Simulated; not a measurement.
# AlGaN2: N on a Ga site, part 2 of 3

What does a N on a Ga site cost in AlGaN2, and how do its neighbours move? It is set in a cell of 32 host atoms, in the charges +1, 0.

DFT PBE, scalar-relativistic, plane waves, PAW. The steps go on from the part before.

**4. More of the same log: N on a Ga site (a), charge +0, atoms relaxed at the host's cell**

Output, continued:

```text
  E_kinetic    = 3242.021909
  E_local      = -18539.178417  (includes V_loc(G=0)·N_el)
  E_nonlocal   = 3857.515115
  E_hartree    = 8278.009710
  E_xc         = -1827.421994
  E_vxc        = -1943.111753  (∫ρ·V_xc dr)
  E_paw        = -19854.583012  (= ΣΔE_a)
  E_vpaw       = -3281.578486  (= ΣTr[D̂ρ^β])
  E_aug_tail   = 0.001142  (compensation charges beyond the density's cutoff)
  E_ewald      = -12486.829715
  E_smearing   = -0.000000  (= −TS)
  E_closure    = -0.000000  (closes the sum)
  Σ components = -37330.465262   (vs F -37330.465262, Δ=0.00e0)
--- Forces (eV/Å), atoms counted from 1 ---
  atom   1  Al     0.00274740     0.00108239    -0.00153046
  atom   2  Al     0.00259329    -0.00136080    -0.00151334
  atom   3  Al    -0.00104943     0.00048887    -0.00082322
  atom   4  Al     0.00024872    -0.00074054     0.00014721
  atom   5  Al    -0.00014029     0.00089142    -0.00027094
  atom   6  Al    -0.00069902    -0.00031383    -0.00058020
  atom   7  Al    -0.00026411     0.00104675    -0.00041372
  atom   8  Al    -0.00128739    -0.00111824     0.00020543
  atom   9  N     -0.00331238    -0.00093039     0.00389618
  atom  10  Ga    -0.00041564    -0.00034473    -0.00086607
  atom  11  Ga    -0.00284821     0.00017172    -0.00003916
  atom  12  Ga     0.00338013    -0.00007180     0.00049989
  atom  13  Ga    -0.00119876     0.00096743     0.00075123
  atom  14  Ga    -0.00108032    -0.00140303     0.00053043
  atom  15  Ga    -0.00033498    -0.00027722     0.00379645
  atom  16  Ga    -0.00024773    -0.00056475    -0.00014009
  atom  17  N     -0.00012137     0.00085244    -0.00037090
  atom  18  N      0.00005569     0.00071850     0.00048313
  atom  19  N      0.00380486    -0.00029862     0.00168020
  atom  20  N     -0.00036972     0.00028929     0.00025317
  atom  21  N     -0.00156310     0.00116793    -0.00056251
  atom  22  N     -0.00171341    -0.00084559    -0.00072187
  atom  23  N      0.00267631    -0.00010144    -0.00095183
  atom  24  N      0.00032441    -0.00048591     0.00002413
  atom  25  N      0.00022534    -0.00097921    -0.00097328
  atom  26  N      0.00058284     0.00160085    -0.00105115
  atom  27  N     -0.00347760    -0.00021885    -0.00158300
  atom  28  N      0.00058884    -0.00127103    -0.00048117
  atom  29  N      0.00083440     0.00117282    -0.00060028
  atom  30  N     -0.00260466     0.00050160    -0.00092015
  atom  31  N      0.00218614    -0.00041473     0.00108157
  atom  32  N      0.00248822     0.00079222     0.00105182
  max |Σ_I F_I| component: 8.48e-6 eV/Å
--- Band table (eV) ---
  k-point 0: bands = ["-13.0788", "-7.2130", "-7.1433", "-7.0821", "-6.8918", "-6.7750", "-6.6460", "-6.5496", "-6.5281", "-6.4720", "-6.4510", "-6.4081", "-6.3975", "-5.9706", "-5.9609", "-5.9513", "-5.8924", "-5.8342", "-5.7967", "-5.6415", "-5.5759", "-5.3519", "-5.3500", "-5.3482", "-5.3457", "-5.3401", "-5.3328", "-5.3221", "-5.3059", "-5.2992", "-5.2571", "-5.2495", "-5.2373", "-5.1504", "-5.1493", "-5.1121", "-5.1090", "-5.0987", "-5.0848", "-4.9691", "-4.4768", "-4.4368", "-4.3533", "-4.3169", "-4.3040", "-4.2714", "-4.2267", "-4.0934", "-4.0270", "-3.9286", "-3.9284", "-2.0228", "1.2965", "1.3305", "1.8001", "2.0296", "2.0359", "2.2306", "2.2842", "2.3433", "2.5188", "2.6639", "2.8392", "3.0144", "3.4823", "3.5330", "3.7863", "4.1886", "4.3259", "4.4464", "4.5794", "4.8272", "4.8708", "4.9620", "4.9650", "5.0167", "5.0749", "5.2062", "5.2603", "5.5094", "5.6198", "5.7375", "5.9071", "5.9285", "6.0176", "6.0668", "6.2012", "6.2543", "6.2634", "6.3932", "6.4558", "6.9101", "7.1000", "7.1218", "7.1814", "7.2217", "7.2610", "7.8491", "7.9373", "8.3943", "9.8344", "9.9618", "12.2804", "12.5759", "12.6199", "12.6955", "12.9922", "13.0694", "13.1773", "13.2452", "13.3406", "13.4064", "13.4652", "13.4666", "13.7679", "13.9095", "14.3661", "14.3818", "15.2408", "15.4877", "15.6865", "15.7413", "15.9452", "16.0098", "16.1096", "16.6404", "16.7563", "16.9624", "17.1682", "17.2538", "17.5792", "17.6177"]
  k-point 1: bands = ["-13.0788", "-7.4119", "-6.9872", "-6.9787", "-6.8036", "-6.7937", "-6.6704", "-6.6089", "-6.5316", "-6.4808", "-6.4715", "-6.4068", "-6.3796", "-5.9682", "-5.9617", "-5.9529", "-5.8921", "-5.8328", "-5.7962", "-5.6460", "-5.5748", "-5.3663", "-5.3487", "-5.3482", "-5.3394", "-5.3326", "-5.3299", "-5.3292", "-5.3206", "-5.3161", "-5.2609", "-5.1827", "-5.1725", "-5.1375", "-5.1253", "-5.1115", "-5.0997", "-5.0107", "-5.0092", "-4.9815", "-4.8360", "-4.7305", "-4.5480", "-4.3322", "-4.2751", "-4.1776", "-4.1228", "-4.0394", "-4.0185", "-3.7914", "-3.7893", "-2.0328", "1.1919", "1.3214", "1.5797", "1.9346", "2.1580", "2.3929", "2.4154", "2.4683", "2.5233", "2.8256", "2.9536", "3.1155", "3.2755", "3.7392", "3.9413", "3.9854", "4.0644", "4.1040", "4.3157", "4.4449", "4.6235", "4.8691", "5.1533", "5.2919", "5.3000", "5.5939", "5.6851", "5.7461", "5.7800", "5.8339", "5.8561", "5.9199", "5.9536", "6.0295", "6.1423", "6.1760", "6.3035", "6.5323", "6.5899", "6.6422", "6.8458", "6.9581", "6.9590", "7.0792", "7.1767", "7.5743", "7.8735", "8.5562", "9.9169", "9.9544", "11.6238", "12.0903", "12.4183", "12.6266", "12.9844", "13.4037", "13.4952", "13.6707", "13.6933", "13.9107", "13.9621", "14.3076", "14.3550", "14.5410", "14.7102", "14.8191", "15.0905", "15.3018", "15.5618", "15.6886", "15.8319", "15.9055", "16.0389", "16.1304", "16.4266", "16.9607", "17.0289", "17.2182", "17.3130", "17.4468"]
  k-point 2: bands = ["-13.0789", "-7.4113", "-7.0182", "-6.9592", "-6.8476", "-6.7403", "-6.6643", "-6.5822", "-6.5557", "-6.4963", "-6.4420", "-6.4037", "-6.3982", "-5.9734", "-5.9629", "-5.9542", "-5.8844", "-5.8122", "-5.8072", "-5.6474", "-5.5717", "-5.3617", "-5.3572", "-5.3461", "-5.3424", "-5.3344", "-5.3321", "-5.3270", "-5.3163", "-5.2936", "-5.2770", "-5.2158", "-5.1920", "-5.1480", "-5.1206", "-5.1047", "-5.1027", "-5.0858", "-4.9721", "-4.9173", "-4.7922", "-4.7450", "-4.5741", "-4.3490", "-4.2550", "-4.1632", "-4.1143", "-4.0617", "-4.0081", "-3.8124", "-3.7850", "-2.0251", "1.2053", "1.3140", "1.6501", "1.8521", "2.1693", "2.3247", "2.3941", "2.4667", "2.6086", "2.7524", "3.0240", "3.1392", "3.3372", "3.4959", "3.8107", "4.0514", "4.1719", "4.2830", "4.3161", "4.5261", "4.6057", "4.9675", "5.0757", "5.1985", "5.2832", "5.5796", "5.6677", "5.7013", "5.7498", "5.8189", "5.8796", "5.9283", "5.9672", "6.0366", "6.0819", "6.1988", "6.3127", "6.5204", "6.6218", "6.7571", "6.8480", "6.9212", "6.9358", "7.0578", "7.1829", "7.6307", "7.7799", "8.5621", "9.8556", "10.0704", "11.6888", "11.8880", "12.3333", "12.6722", "13.1779", "13.3234", "13.4237", "13.6483", "13.7896", "13.9721", "14.1260", "14.2213", "14.3545", "14.4622", "14.7567", "14.8466", "15.0034", "15.3812", "15.5491", "15.7167", "15.8594", "15.9016", "16.0485", "16.2035", "16.3772", "16.8247", "17.0556", "17.1405", "17.2834", "17.4431"]
  k-point 3: bands = ["-13.0789", "-7.4113", "-7.0182", "-6.9592", "-6.8476", "-6.7403", "-6.6643", "-6.5822", "-6.5557", "-6.4963", "-6.4420", "-6.4037", "-6.3982", "-5.9734", "-5.9629", "-5.9542", "-5.8844", "-5.8122", "-5.8072", "-5.6474", "-5.5717", "-5.3617", "-5.3572", "-5.3460", "-5.3423", "-5.3344", "-5.3321", "-5.3270", "-5.3164", "-5.2936", "-5.2770", "-5.2158", "-5.1920", "-5.1480", "-5.1206", "-5.1047", "-5.1028", "-5.0858", "-4.9721", "-4.9173", "-4.7922", "-4.7450", "-4.5741", "-4.3489", "-4.2550", "-4.1632", "-4.1142", "-4.0617", "-4.0081", "-3.8124", "-3.7850", "-2.0251", "1.2053", "1.3141", "1.6501", "1.8521", "2.1694", "2.3247", "2.3941", "2.4667", "2.6086", "2.7525", "3.0240", "3.1392", "3.3372", "3.4959", "3.8107", "4.0514", "4.1719", "4.2830", "4.3161", "4.5260", "4.6057", "4.9674", "5.0757", "5.1986", "5.2832", "5.5796", "5.6677", "5.7013", "5.7499", "5.8189", "5.8796", "5.9283", "5.9672", "6.0366", "6.0819", "6.1988", "6.3127", "6.5204", "6.6217", "6.7570", "6.8481", "6.9212", "6.9357", "7.0578", "7.1829", "7.6307", "7.7800", "8.5621", "9.8555", "10.0704", "11.6888", "11.8880", "12.3333", "12.6721", "13.1779", "13.3235", "13.4237", "13.6483", "13.7897", "13.9721", "14.1260", "14.2214", "14.3545", "14.4622", "14.7567", "14.8465", "15.0034", "15.3811", "15.5491", "15.7167", "15.8593", "15.9016", "16.0486", "16.2035", "16.3773", "16.8246", "17.0556", "17.1405", "17.2834", "17.4432"]
--- Relaxed structure (17 steps of the walk, 16 accepted, 0 SCFs on fresh bases) ---
  F+E_penalty+E_count = -37330.46526242 eV   max|allowed force component| = 3.896e-3 eV/Å
  atoms:
    - { symbol: Al, position: [-0.00012013092900947653, 0.7542815796785798, 0.27235347901119933] }
    - { symbol: Al, position: [0.7281113604854708, 0.4825071900122919, 0.728816322790578] }
    - { symbol: Al, position: [0.2496694463692813, 0.49734327673309486, 0.2501489005245179] }
    - { symbol: Al, position: [0.7537470461851448, 0.0035594771370637546, 0.25155186646336586] }
    - { symbol: Al, position: [0.5027782306183242, 0.7525898178772499, 0.7496078776611663] }
    - { symbol: Al, position: [0.00010312614851326618, 0.24777421842337266, 0.7510139649474051] }
    - { symbol: Al, position: [0.497562407495536, 0.25183019670123397, 0.24824956008860474] }
    - { symbol: Al, position: [0.24989294365496204, 0.004168490180318035, 0.7529234250610476] }
    - { symbol: N, position: [-0.0036162239702872342, -0.06767883404510405, 0.0005917810686169328] }
    - { symbol: Ga, position: [0.7517873630814733, 0.7552845584445927, 0.5060177410706016] }
    - { symbol: Ga, position: [0.279697580669949, 0.7548755088464196, 0.0005807480999538736] }
    - { symbol: Ga, position: [0.7522350235461648, 0.2448498317894252, 0.0005843398162902199] }
    - { symbol: Ga, position: [0.50090011468208, 0.0006784807606758864, 0.5019917778233307] }
    - { symbol: Ga, position: [-0.0005033338506214833, 0.49927649529051943, 0.49917746303385646] }
    - { symbol: Ga, position: [0.5013730683234127, 0.49873104930761963, 0.0005869035033191739] }
    - { symbol: Ga, position: [0.24635515576863737, 0.2498515687208338, 0.49515914995854] }
    - { symbol: N, position: [0.9893847389774929, 0.7715357112528873, 0.0005682879804335166] }
    - { symbol: N, position: [0.7471949331736647, 0.4967808578511119, 0.5000730357486004] }
    - { symbol: N, position: [0.24308563026703475, 0.49751014407873295, 0.0005836390364958443] }
    - { symbol: N, position: [0.724274528549645, 0.9903931295702834, 0.000579721057896994] }
    - { symbol: N, position: [0.4939364278510099, 0.7469176062918144, 0.49989020238891063] }
    - { symbol: N, position: [0.9946247003534112, 0.24760972303033968, 0.5012698026280288] }
    - { symbol: N, position: [0.4958231789438366, 0.2462311567471578, 0.000585893148829903] }
    - { symbol: N, position: [0.24770714902529928, 0.9972928136635468, 0.5010963807005556] }
    - { symbol: N, position: [0.7531560350888454, 0.7555151939946905, 0.24818173964088927] }
    - { symbol: N, position: [0.5055580887579708, 0.5079132458269281, 0.7529838434737309] }
    - { symbol: N, position: [0.005871552239288924, 0.5086674559991331, 0.2478942170437769] }
    - { symbol: N, position: [0.5070690512070732, 0.00964532399912485, 0.25460498116746033] }
    - { symbol: N, position: [0.25305221784044357, 0.7556270095707766, 0.7465613672853769] }
    - { symbol: N, position: [0.7585572178334129, 0.26134166208828224, 0.7532676899978631] }
    - { symbol: N, position: [0.2757914906719837, 0.2746877489675853, 0.2700238573237261] }
    - { symbol: N, position: [0.006352706140556441, 0.005249204509418293, 0.731150611955031] }
```

It took 4.5 min on 4 threads of Arm Neoverse N1, shared host; peak memory 1.2 GiB.

The steps of the relaxation:

| step | energy from step 1 (eV/cell) | largest force component (eV/Å) |
| --- | --- | --- |
| 1 | 0.0000 | 2.0072 |
| 2 | -0.2746 | 0.8987 |
| 3 | -0.3690 | 0.2694 |
| 4 | -0.3827 | 0.2066 |
| 5 | -0.3936 | 0.2140 |
| 6 | -0.4206 | 0.3724 |
| 7 | -0.4661 | 0.5386 |
| 8 | -0.7188 | 0.5883 |
| 9x | -0.4116 | 5.1030 |
| 10 | -0.8388 | 0.9456 |
| 11 | -0.9607 | 0.8834 |
| 12 | -1.0606 | 1.7332 |
| 13 | -1.1157 | 1.2617 |
| 14 | -1.1694 | 0.0920 |
| 15 | -1.1724 | 0.0588 |
| 16 | -1.1728 | 0.0313 |
| 17 | -1.1730 | 0.0039 |

Step 1 is the start. 1 step was tried and not accepted (9; marked x where the table lists them).

Largest move: N9, 0.50 Å.

The maps below use the cell's axes, with the origin moved to put the defect at the centre.

Density in a lattice plane of the grid's cell (edges 7.75 and 7.75 Å, at 0.502 of the third edge), which holds Al and N and Ga.

Ten even steps from '0' (0.03 e/Å³) to '9' (30.36 e/Å³):
```
274000000000000000010000
000000000000000000000000
000000000000000000000000
000000000000000000000000
011000000000000000000000
011000000000000000000000
000000000000000000000000
000000000000000000000000
000000000000000000000000
000000001111110000000000
000000001000100000000000
000000000000000000000000
000000000000000000000000
000000000000000000000000
000000000000001000000000
000000000000011000000000
000000000000000000000000
000000000000000000000000
001000000000000000000000
189100000000000000011000
```
Columns run along the first of these edges and rows up along the second, over one cell in 24 and 20 even steps from the bottom left corner. Atoms in the plane (fractional): Al at (0.32, 0.76), Al at (0.81, 0.24), N at (0.50, 0.49), Ga at (0.06, 0.99), N at (0.34, 0.49), N at (0.81, 0.99), N at (0.07, 0.74), N at (0.57, 0.22).

ELF in the same plane.

Values, 12 rows by 12 columns:
```
0.11 0.13 0.23 0.13 0.11 0.13 0.07 0.05 0.57 0.79 0.77 0.37
0.40 0.73 0.72 0.35 0.03 0.15 0.13 0.07 0.37 0.51 0.29 0.14
0.78 0.29 0.88 0.13 0.06 0.10 0.08 0.04 0.06 0.04 0.02 0.31
0.80 0.76 0.80 0.09 0.41 0.28 0.06 0.07 0.04 0.02 0.05 0.53
0.52 0.40 0.13 0.54 0.88 0.66 0.61 0.73 0.06 0.03 0.07 0.33
0.04 0.02 0.12 0.81 0.17 0.82 0.32 0.91 0.05 0.02 0.05 0.06
0.07 0.03 0.26 0.84 0.69 0.67 0.85 0.41 0.05 0.07 0.09 0.11
0.12 0.04 0.14 0.40 0.20 0.22 0.22 0.62 0.74 0.34 0.07 0.19
0.09 0.04 0.04 0.03 0.01 0.27 0.77 0.52 0.89 0.14 0.05 0.10
0.10 0.12 0.13 0.06 0.04 0.56 0.73 0.63 0.78 0.04 0.32 0.37
0.20 0.20 0.19 0.10 0.07 0.43 0.64 0.50 0.15 0.74 0.88 0.71
0.10 0.10 0.21 0.09 0.07 0.09 0.07 0.04 0.34 0.72 0.23 0.72
```
Columns run along the first of these edges and rows up along the second, over one cell in 12 and 12 even steps from the bottom left corner. Atoms in the plane (fractional): Al at (0.32, 0.76), Al at (0.81, 0.24), N at (0.50, 0.49), Ga at (0.06, 0.99), N at (0.34, 0.49), N at (0.81, 0.99), N at (0.07, 0.74), N at (0.57, 0.22).

Both are smooth fields of the valence electrons: close to the nuclei they are not physical.

Outside the cores ELF peaks at 0.95 beside N, off the lines to its neighbours, 0.5 Å from N; 0.90 on the N–Al line, 0.7 Å from N; 0.89 on the Al–N line, 0.9 Å from Al.

**5. Relaxing the defect, charge +1**

The start comes from the relaxed geometry of the nearest charge.

input.yaml

```yaml
crystal:
  lattice:
    - [-6.3365469572, 0.0, 4.4631407452]
    - [6.3365469572, 0.0, 4.4631407452]
    - [0.0, 6.3365469572, -4.4631407452]
  atoms:
    - { symbol: Al, position: [-0.0001201309, 0.7542815797, 0.272353479] }
    - { symbol: Al, position: [0.7281113605, 0.48250719, 0.7288163228] }
    - { symbol: Al, position: [0.2496694464, 0.4973432767, 0.2501489005] }
    - { symbol: Al, position: [0.7537470462, 0.0035594771, 0.2515518665] }
    - { symbol: Al, position: [0.5027782306, 0.7525898179, 0.7496078777] }
    - { symbol: Al, position: [0.0001031261, 0.2477742184, 0.7510139649] }
    - { symbol: Al, position: [0.4975624075, 0.2518301967, 0.2482495601] }
    - { symbol: Al, position: [0.2498929437, 0.0041684902, 0.7529234251] }
    - { symbol: "N", position: [-0.0060102327, -0.0696492865, -0.0004154823], spin: 0.2 }
    - { symbol: Ga, position: [0.7517873631, 0.7552845584, 0.5060177411] }
    - { symbol: Ga, position: [0.2796975807, 0.7548755088, 0.0005807481] }
    - { symbol: Ga, position: [0.7522350235, 0.2448498318, 0.0005843398] }
    - { symbol: Ga, position: [0.5009001147, 0.0006784808, 0.5019917778] }
    - { symbol: Ga, position: [-0.0005033339, 0.4992764953, 0.499177463] }
    - { symbol: Ga, position: [0.5013730683, 0.4987310493, 0.0005869035] }
    - { symbol: Ga, position: [0.2463551558, 0.2498515687, 0.49515915] }
    - { symbol: "N", position: [0.9880826642, 0.7706017784, 6.83898e-05], spin: 0.2 }
    - { symbol: "N", position: [0.7471949332, 0.4967808579, 0.5000730357] }
    - { symbol: "N", position: [0.2430856303, 0.4975101441, 0.000583639] }
    - { symbol: "N", position: [0.7239305845, 0.9938360644, 0.0016155727], spin: 0.2 }
    - { symbol: "N", position: [0.4939364279, 0.7469176063, 0.4998902024] }
    - { symbol: "N", position: [0.9946247004, 0.247609723, 0.5012698026] }
    - { symbol: "N", position: [0.4958231789, 0.2462311567, 0.0005858931] }
    - { symbol: "N", position: [0.247707149, 0.9972928137, 0.5010963807] }
    - { symbol: "N", position: [0.7531560351, 0.755515194, 0.2481817396] }
    - { symbol: "N", position: [0.5055580888, 0.5079132458, 0.7529838435] }
    - { symbol: "N", position: [0.0058715522, 0.508667456, 0.247894217] }
    - { symbol: "N", position: [0.5070690512, 0.009645324, 0.2546049812] }
    - { symbol: "N", position: [0.2530522178, 0.7556270096, 0.7465613673] }
    - { symbol: "N", position: [0.7585572178, 0.2613416621, 0.75326769] }
    - { symbol: "N", position: [0.2789643934, 0.2749468862, 0.2742801412], spin: 0.2 }
    - { symbol: "N", position: [0.0106436785, 0.0053037857, 0.7329668094], spin: 0.2 }
  host:
    lattice:
      - [3.1682734786, 0.0, 0.0]
      - [0.0, 3.1682734786, 0.0]
      - [0.0, 0.0, 4.4631407452]
    atoms:
      - { symbol: Al, position: [0.5, 0.5, 0.5] }
      - { symbol: Ga, position: [0.0, 0.0, 0.0] }
      - { symbol: "N", position: [0.5, 0.0, 0.7382749166] }
      - { symbol: "N", position: [0.0, 0.5, 0.2617250834] }
total_charge: 1
basis:
  ecutwfc: 420
  xc_grid: 2
kpoints:
  mp_grid: { grid: [2, 2, 2], shift: [0.5, 0.5, 0.5] }
hamiltonian:
  xc: pbe
scf:
  occupations: { method: gaussian, width: 0.01 }
output:
  forces: true
  stress: false
  eigenvalues: true
  populations: true
  charged_corrections:
    defect_position: [0.0, 0.0, 0.0]
    epsilon: [[9.6244, 0.0, 0.0], [0.0, 9.6244, 0.0], [0.0, 0.0, 9.6691]]
  write_density: true
  write_potential: true
  elf: true
  volumetric_format: npy
magnetization:
  spin_polarized: true
relax:
  adjacent_minimum: "off"
  f_tol: 0.025
  max_steps: 45
```

The run is started by

```
$ dft run input.yaml --threads 4 --pin off --max-ram 10240MiB --backend cpu --events-out ev --progress --plain --runs-dir out
```

The log of the run (excerpt; [...] marks lines left out):

```text
Warning: RAYON_NUM_THREADS=4 ignored (pool sized by the plan → 4); use --threads N
[...]
[... 5 set-up lines as earlier in the session ...]
[...]
Crystal: 32 atoms, lattice volume = 358.407 Å³
[...]
Starting moments: Σ|m| = 1 μB on 5 of 32 sites; this step starts from the density that it was given
[...]
spin=Collinear: Resta preconditioning applied to the charge; magnetization (m = ρ↑ − ρ↓) channel mixes plain (no charge-response kernel on spin).
[...]
SCF iter   4: F=—  HF=-37339.050504 eV  |F-HF|=—  |Δ(HF+E_count)|=   7.20e-5  Δρ=3.87e-4 (↑3.61e-4 ↓3.87e-4)  dr2=2.09e-3  dr2_m=6.42e-5  M=1.000 μB ∫|m|=1.383 μB  β_m=0.48  ethr=5.71e-6  ⟨swp⟩=2.0  Hψ=1711  notcnv=0  defer=215
```

**6. More of the same log: N on a Ga site (a), charge +1, atoms relaxed at the host's cell**

Output, continued (excerpt; [...] marks lines left out):

```text
SCF iter   5: F=—  HF=-37339.050313 eV  |F-HF|=—  |Δ(HF+E_count)|=   1.92e-4  Δρ=1.79e-4 (↑1.51e-4 ↓1.79e-4)  dr2=1.66e-4  dr2_m=3.17e-5  M=1.000 μB ∫|m|=1.380 μB  β_m=0.72  ethr=1.05e-6  ⟨swp⟩=2.0  Hψ=1111  notcnv=0  defer=215
[...]
relax step   2: F+E_penalty+E_count = -37339.05037244 eV  Δ(F+E_penalty+E_count) = -1.797e-1 eV  max|allowed force component| = 5.404e-1 eV/Å  Δτ_max = 0.1176 Å  (8 SCF iters, dr2 threshold 6.61e-5 eV, accepted)
[...]
  F Makov-Payne    = -37338.823227  (F + E_corr1; no measured alignment; for a localised charge, not one spread in a band: unchecked)
  no potential alignment in this run, which stands beside a crystal: run the host's input off dft write-host-input, and read the two finished runs by dft place-levels (neither reads a slab, a wire or a sheet, whose cell leaves a vacuum)
--- Band table (eV; the first three rows and the last of 8) ---
```

[end of part 2 of 3]
